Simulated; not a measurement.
Program: an electronic-structure code.

input.yaml

```yaml
accuracy: low
crystal:
  lattice:
    - [9.928462, 0.0, 0.0]
    - [0.0, 9.928462, 0.0]
    - [0.0, 0.0, 9.928462]
  atoms:
    - { symbol: Cs, position: [0.51109328, 0.45840122, 0.52640046] }
    - { symbol: Rb, position: [0.24874953, 0.33205513, 0.27324481] }
    - { symbol: Rb, position: [0.79626476, 0.7896105, 0.77975042] }
    - { symbol: Mo, position: [0.01047288, 0.02066215, 0.03050965] }
    - { symbol: F, position: [0.50339897, 0.40370019, 0.17197337] }
    - { symbol: F, position: [0.79700191, 0.48384067, 0.51437384] }
    - { symbol: F, position: [0.47639269, 0.55446217, 0.80658688] }
    - { symbol: F, position: [0.47314368, 0.16684921, 0.44199748] }
    - { symbol: F, position: [0.54562334, 0.79853698, 0.61851422] }
    - { symbol: F, position: [0.20139448, 0.49323859, 0.49462631] }
    - { symbol: Cs, position: [0.00671211, 0.00092785, 0.4950652] }
    - { symbol: Rb, position: [0.77510228, 0.79710837, 0.24590188] }
    - { symbol: Rb, position: [0.2081894, 0.24367118, 0.73090879] }
    - { symbol: Mo, position: [0.49249237, 0.49709839, -0.00536883] }
    - { symbol: F, position: [0.14267755, 0.0173022, 0.16835688] }
    - { symbol: F, position: [0.30840672, -0.07965659, 0.5328011] }
    - { symbol: F, position: [-0.00805313, 0.01327581, 0.83636216] }
    - { symbol: F, position: [-0.03155829, 0.66894033, 0.40257542] }
    - { symbol: F, position: [0.00694673, 0.30072356, 0.57559628] }
    - { symbol: F, position: [0.69729093, 0.03730779, 0.43367658] }
    - { symbol: Cs, position: [0.00209268, 0.51515049, 0.00354916] }
    - { symbol: Rb, position: [0.70679243, 0.21776089, 0.75024867] }
    - { symbol: Rb, position: [0.27959136, 0.75701129, 0.21407677] }
    - { symbol: Mo, position: [0.49330903, -0.02011652, 0.51161054] }
    - { symbol: F, position: [0.04276963, 0.543632, 0.69789957] }
    - { symbol: F, position: [0.27818773, 0.53607615, -0.02547452] }
    - { symbol: F, position: [-0.00504613, 0.41291661, 0.3132395] }
    - { symbol: F, position: [-0.02101056, 0.22140396, 0.02702601] }
    - { symbol: F, position: [0.03259605, 0.8230938, 0.04939121] }
    - { symbol: F, position: [0.70253248, 0.50462376, -0.00451511] }
    - { symbol: Cs, position: [0.47501107, 0.03168426, 0.02756937] }
    - { symbol: Rb, position: [0.29171345, 0.74230808, 0.74653634] }
    - { symbol: Rb, position: [0.76624013, 0.31488305, 0.22212909] }
    - { symbol: Mo, position: [-0.00148996, 0.49549403, 0.50533478] }
    - { symbol: F, position: [0.48159269, 0.08037263, 0.69739271] }
    - { symbol: F, position: [0.7976461, 0.04124654, -0.02152922] }
    - { symbol: F, position: [0.50075728, -0.11398644, 0.33414737] }
    - { symbol: F, position: [0.50829434, 0.67928491, 0.07277485] }
    - { symbol: F, position: [0.47337721, 0.30262787, -0.07563153] }
basis:
  ecutwfc: 420.0
kpoints:
  mp_grid: { grid: [1, 1, 1] }
hamiltonian:
  xc: pbesol
scf:
  occupations: { method: fermi_dirac, width: 0.05 }
  lower_state_search: "off"
  max_iter: 67
md:
  timestep: 2
  n_steps: 25
  ensemble: nvt_nose_hoover
  temperature: 800.0
  initial_velocities: maxwell_boltzmann
  seed: 755960
  nose_hoover: { tau: 100.0, chain_length: 1 }
  masses: [{ species: Cs, mass: 0.0 }]
```

Command:

```bash
$ dft run input.yaml --threads 4 --pin off --max-ram 10240MiB --backend cpu --events-out ev --progress --plain --runs-dir out
```

Task: Does this input run?

Result: The input was rejected before any iteration.

```
Error: invalid value for `md.masses[].mass`: must be finite and > 0; got 0 u
```

Time and hardware: the PBEsol dynamics run behind this (39 atoms in its input) lasted 0.03 s of wall time on 4 threads of Arm Neoverse V2. The host was shared, so the time is rough. The program was a development build.
